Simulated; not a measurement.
**SiGePH (triplet): one geometry, many settings**

What do other methods and options give for SiGePH (triplet) at this geometry, and how long do they take?

Computed with an electronic-structure code, Gaussian basis. Level: the settings change from run to run.

40 further runs of the same task are left out: 31 that didn't finish, 9 set aside as unsound or not needed.

## (1) What is computed

The geometry is a PBE0/def2-TZVP stationary point (not a proven minimum). No spin-orbit coupling is included. The filled d shell of Ge may be among the frozen orbitals whatever the setting's name suggests; the logs give the count.

4 atoms, charge 0, spin multiplicity 3.

Atoms are counted from 1 here; the program's logs count them from 0.

Bond lengths: Ge1–P2 2.182 Å, Ge1–H4 1.558 Å, P2–Si3 2.087 Å. Angles: P2–Ge1–H4 116.1°, Ge1–P2–Si3 126.3°.

Coordinates:

```
Ge    0.0000   -0.1722    1.2634
P     0.0000    0.6971   -0.7382
Si    0.0000   -0.3535   -2.5413
H     0.0000    0.8384    2.4485
```

## (2) HF/cc-pVDZ

Input file in.yaml:

```yaml
crystal:
  periodic: [false, false, false]
  atoms:
    - {symbol: Ge, position_ang: [0.000000, -0.172202, 1.263382]}
    - {symbol: P, position_ang: [0.000000, 0.697126, -0.738240]}
    - {symbol: Si, position_ang: [0.000000, -0.353525, -2.541309]}
    - {symbol: H, position_ang: [0.000000, 0.838387, 2.448523]}
basis:
  gaussian: {orbitals: cc-pVDZ}
magnetization: {spin_polarized: true, initial_magnetization: 2}
hamiltonian: {xc: hf, pseudopotentials: {relativity: none}}
output: {forces: true, orbitals: {seedname: orbitals}}
```

Command:

```bash
$ dft run in.yaml --threads 1 --pin off --events-out ev --progress --plain --max-ram 2393MiB
```

The log of the run:

```text
Functional definition: HF
  name "HF"
  cite "Fock, Z. Phys. 61, 126 (1930) doi:10.1007/BF01340294"
  parent pbe
  exchange = exact_x
  correlation = 0
748 factors; integrals over basis functions are off by at most 1.2e-3 eV
mean field evaluation 1: about -73618.8734 eV, gradient 8.5e0 eV
mean field evaluation 2: about -73618.8810 eV, gradient 8.5e0 eV
mean field evaluation 4: about -73620.1419 eV, gradient 2.7e0 eV
mean field evaluation 8: about -73620.5809 eV, gradient 2.9e-1 eV
mean field evaluation 16: about -73616.6245 eV, gradient 1.1e1 eV
mean field evaluation 32: about -73618.3875 eV, gradient 7.2e0 eV
mean field evaluation 64: about -73618.8857 eV, gradient 5.7e0 eV
mean field evaluation 96: about -73620.5310 eV, gradient 6.0e-1 eV
mean field evaluation 128: about -73619.0916 eV, gradient 8.4e-1 eV
mean field evaluation 160: about -73618.0552 eV, gradient 1.6e0 eV
mean field evaluation 192: about -73620.5933 eV, gradient 3.6e-5 eV
mean field evaluation 224: about -73618.9597 eV, gradient 2.2e-3 eV
mean field -73620.59325629 eV, -2705.5069003383 hartree, gradient 2.3e-5 eV, S^2 2.448376; 10 other end points of the search recorded, 0 dependent functions left out
the calculation of the forces begins
reference -73620.59325629 eV, -2705.5069003383 hartree; 32, 30 occupied and 36, 38 virtual orbitals, 748 factors
Total energy: -73620.59325629 eV, -2705.5069003383 hartree
Atom 0 at     0.000000    -0.172202     1.263382 Å, force    -0.000000    -0.123773     0.813842 eV/Å
Atom 1 at     0.000000     0.697126    -0.738240 Å, force    -0.000000     0.737051    -0.162826 eV/Å
Atom 2 at     0.000000    -0.353525    -2.541309 Å, force    -0.000000    -0.383216    -0.427482 eV/Å
Atom 3 at     0.000000     0.838387     2.448523 Å, force     0.000000    -0.230062    -0.223534 eV/Å
Dipole moment:     0.000000    -0.203256     0.143705 e Å
```

It took 88 s on 1 thread of Intel Xeon at 2.50GHz, shared host.

From the report: ⟨S²⟩ of the determinant 2.448 (pure triplet: 2.00).

## (3) NEVPT2(10,7)/6-31G

Input file in.yaml:

```yaml
crystal:
  periodic: [false, false, false]
  atoms:
    - {symbol: Ge, position_ang: [0.000000, -0.172202, 1.263382]}
    - {symbol: P, position_ang: [0.000000, 0.697126, -0.738240]}
    - {symbol: Si, position_ang: [0.000000, -0.353525, -2.541309]}
    - {symbol: H, position_ang: [0.000000, 0.838387, 2.448523]}
basis:
  gaussian: {orbitals: 6-31G, point_charges: [{charge: -0.50, position_ang: [4.758, -0.519, 0.206]}]}
magnetization: {spin_polarized: false, initial_magnetization: 2}
correlation: {method: sc_nevpt2, electrons: outside_noble_gas, active_space: {window: {electrons: 10, orbitals: 7}}}
```

Same command.

The log of the run, cut to the lines that bear on the results:

```text
Functional definition: HF
  name "HF"
  cite "Fock, Z. Phys. 61, 126 (1930) doi:10.1007/BF01340294"
  parent pbe
[...]
562 factors; integrals over basis functions are off by at most 4.4e-4 eV
[...]
mean field -73609.38081856 eV, -2705.0948508518 hartree, gradient 4.5e-6 eV, S^2 2.000000; 6 other end points of the search recorded, 0 dependent functions left out
reference -73609.38081856 eV, -2705.0948508518 hartree; 32, 30 occupied and 25, 27 virtual orbitals, 562 factors
state -73610.26216153 eV, -2705.1272396086 hartree
state -73610.26216153 eV, -2705.1272396086 hartree; corrected -73613.23331344 eV, -2705.2364274272 hartree
state -73610.26049851 eV, -2705.1271784938 hartree
state -73610.26049851 eV, -2705.1271784938 hartree; corrected -73613.10595411 eV, -2705.2317470582 hartree
state -73610.26216153 eV, -2705.1272396086 hartree; corrected -73613.23331344 eV, -2705.2364274272 hartree
the orbitals are reached from a further start. From the first start the search ends at -73610.26041244 eV, -2705.1271753305 hartree
Total energy: -73613.23331344 eV, -2705.2364274272 hartree
```

Wall time 62 s (1 thread of Intel Xeon at 2.50GHz, shared host).

From the report: 441 determinants; active occupations 2.00, 1.99, 1.98, 1.88, 1.02, 0.99, 0.14.

## (4) NEVPT4(SD)(6,4)/STO-3G

Input file in.yaml:

```yaml
crystal:
  periodic: [false, false, false]
  atoms:
    - {symbol: Ge, position_ang: [0.000000, -0.172202, 1.263382]}
    - {symbol: P, position_ang: [0.000000, 0.697126, -0.738240]}
    - {symbol: Si, position_ang: [0.000000, -0.353525, -2.541309]}
    - {symbol: H, position_ang: [0.000000, 0.838387, 2.448523]}
basis:
  gaussian: {orbitals: STO-3G}
magnetization: {spin_polarized: false, initial_magnetization: 2}
hamiltonian: {pseudopotentials: {relativity: none}}
correlation: {method: fic_nevpt4_sd, electrons: all, active_space: {window: {electrons: 6, orbitals: 4}}}
scf: {lower_state_search: off}
```

Same command.

The log of the run, cut to the lines that bear on the results:

```text
Functional definition: HF
  name "HF"
  cite "Fock, Z. Phys. 61, 126 (1930) doi:10.1007/BF01340294"
  parent pbe
[...]
378 factors; integrals over basis functions are off by at most 2.6e-5 eV
[...]
mean field -72781.70296469 eV, -2674.6782507423 hartree, gradient 4.5e-6 eV, S^2 2.000000; 0 other end points of the search recorded, 0 dependent functions left out
reference -72781.70296469 eV, -2674.6782507423 hartree; 32, 30 occupied and 5, 7 virtual orbitals, 378 factors
state -72781.72061714 eV, -2674.6788994577 hartree
state -72781.72061714 eV, -2674.6788994577 hartree; corrected -72785.74089861 eV, -2674.8266420769 hartree
Total energy: -72785.74089861 eV, -2674.8266420769 hartree
Checks for a lower state left out: stability, starts, cluster_reference, orbital_swaps, neighbouring_geometries, increment
```

Wall time 8.6 s (1 thread of Intel Xeon at 2.50GHz, shared host).

From the report: 8 determinants; active occupations 2.00, 2.00, 1.00, 1.00.

## (5) MP2 on UHF/def2-SVP

Input file in.yaml:

```yaml
crystal:
  periodic: [false, false, false]
  atoms:
    - {symbol: Ge, position_ang: [0.000000, -0.172202, 1.263382]}
    - {symbol: P, position_ang: [0.000000, 0.697126, -0.738240]}
    - {symbol: Si, position_ang: [0.000000, -0.353525, -2.541309]}
    - {symbol: H, position_ang: [0.000000, 0.838387, 2.448523]}
basis:
  gaussian: {orbitals: def2-SVP}
magnetization: {spin_polarized: true, initial_magnetization: 2}
correlation: {method: mp2, electrons: outside_noble_gas}
```

The command is unchanged.

The log of the run, cut to the lines that bear on the results:

```text
Functional definition: HF
  name "HF"
  cite "Fock, Z. Phys. 61, 126 (1930) doi:10.1007/BF01340294"
  parent pbe
[...]
691 factors; integrals over basis functions are off by at most 1.3e-3 eV
[...]
mean field -73608.70923866 eV, -2705.0701707457 hartree, gradient 2.8e-6 eV, S^2 2.441905; 13 other end points of the search recorded, 0 dependent functions left out
24 core orbitals not correlated: weight in the atoms' cores, before any rotation towards them, 0.999 or more for the frozen orbitals, at most 0.000 for the correlated occupied ones
reference -73608.70923866 eV, -2705.0701707457 hartree; 8, 6 occupied and 41, 43 virtual orbitals, 691 factors
second order -6.34240445 eV of doubles, -0.00000000 eV of singles
Total energy: -73615.05164312 eV, -2705.3032498103 hartree
```

Run time: 70 s. Hardware: 1 thread of Intel Xeon at 2.50GHz, shared host.

From the report: ⟨S²⟩ of the determinant 2.442 (pure triplet: 2.00).

## (6) All runs side by side

```csv
level,correlated,functions,energy (eV),time
HF/cc-pVDZ,,68,-73620.5933,88 s
"NEVPT2(10,7)/6-31G (beside a point charge)",outside noble gas,57,-73613.2333,62 s
"NEVPT4(SD)(6,4)/STO-3G",all,37,-72785.7409,8.6 s
MP2 on UHF/def2-SVP,outside noble gas,73,-73615.0516,70 s
```

## (7) Outcome

| quantity | value |
| --- | --- |
| runs | 4 |
| quickest | NEVPT4(SD)(6,4)/STO-3G, 8.6 s |
| slowest | HF/cc-pVDZ, 88 s |

**Reading.** Total energies in different bases, with other cores or another treatment of relativity can't be set against each other. HF/cc-pVDZ took 10 times as long as NEVPT4(SD)(6,4)/STO-3G; the jobs differ in more than the method.
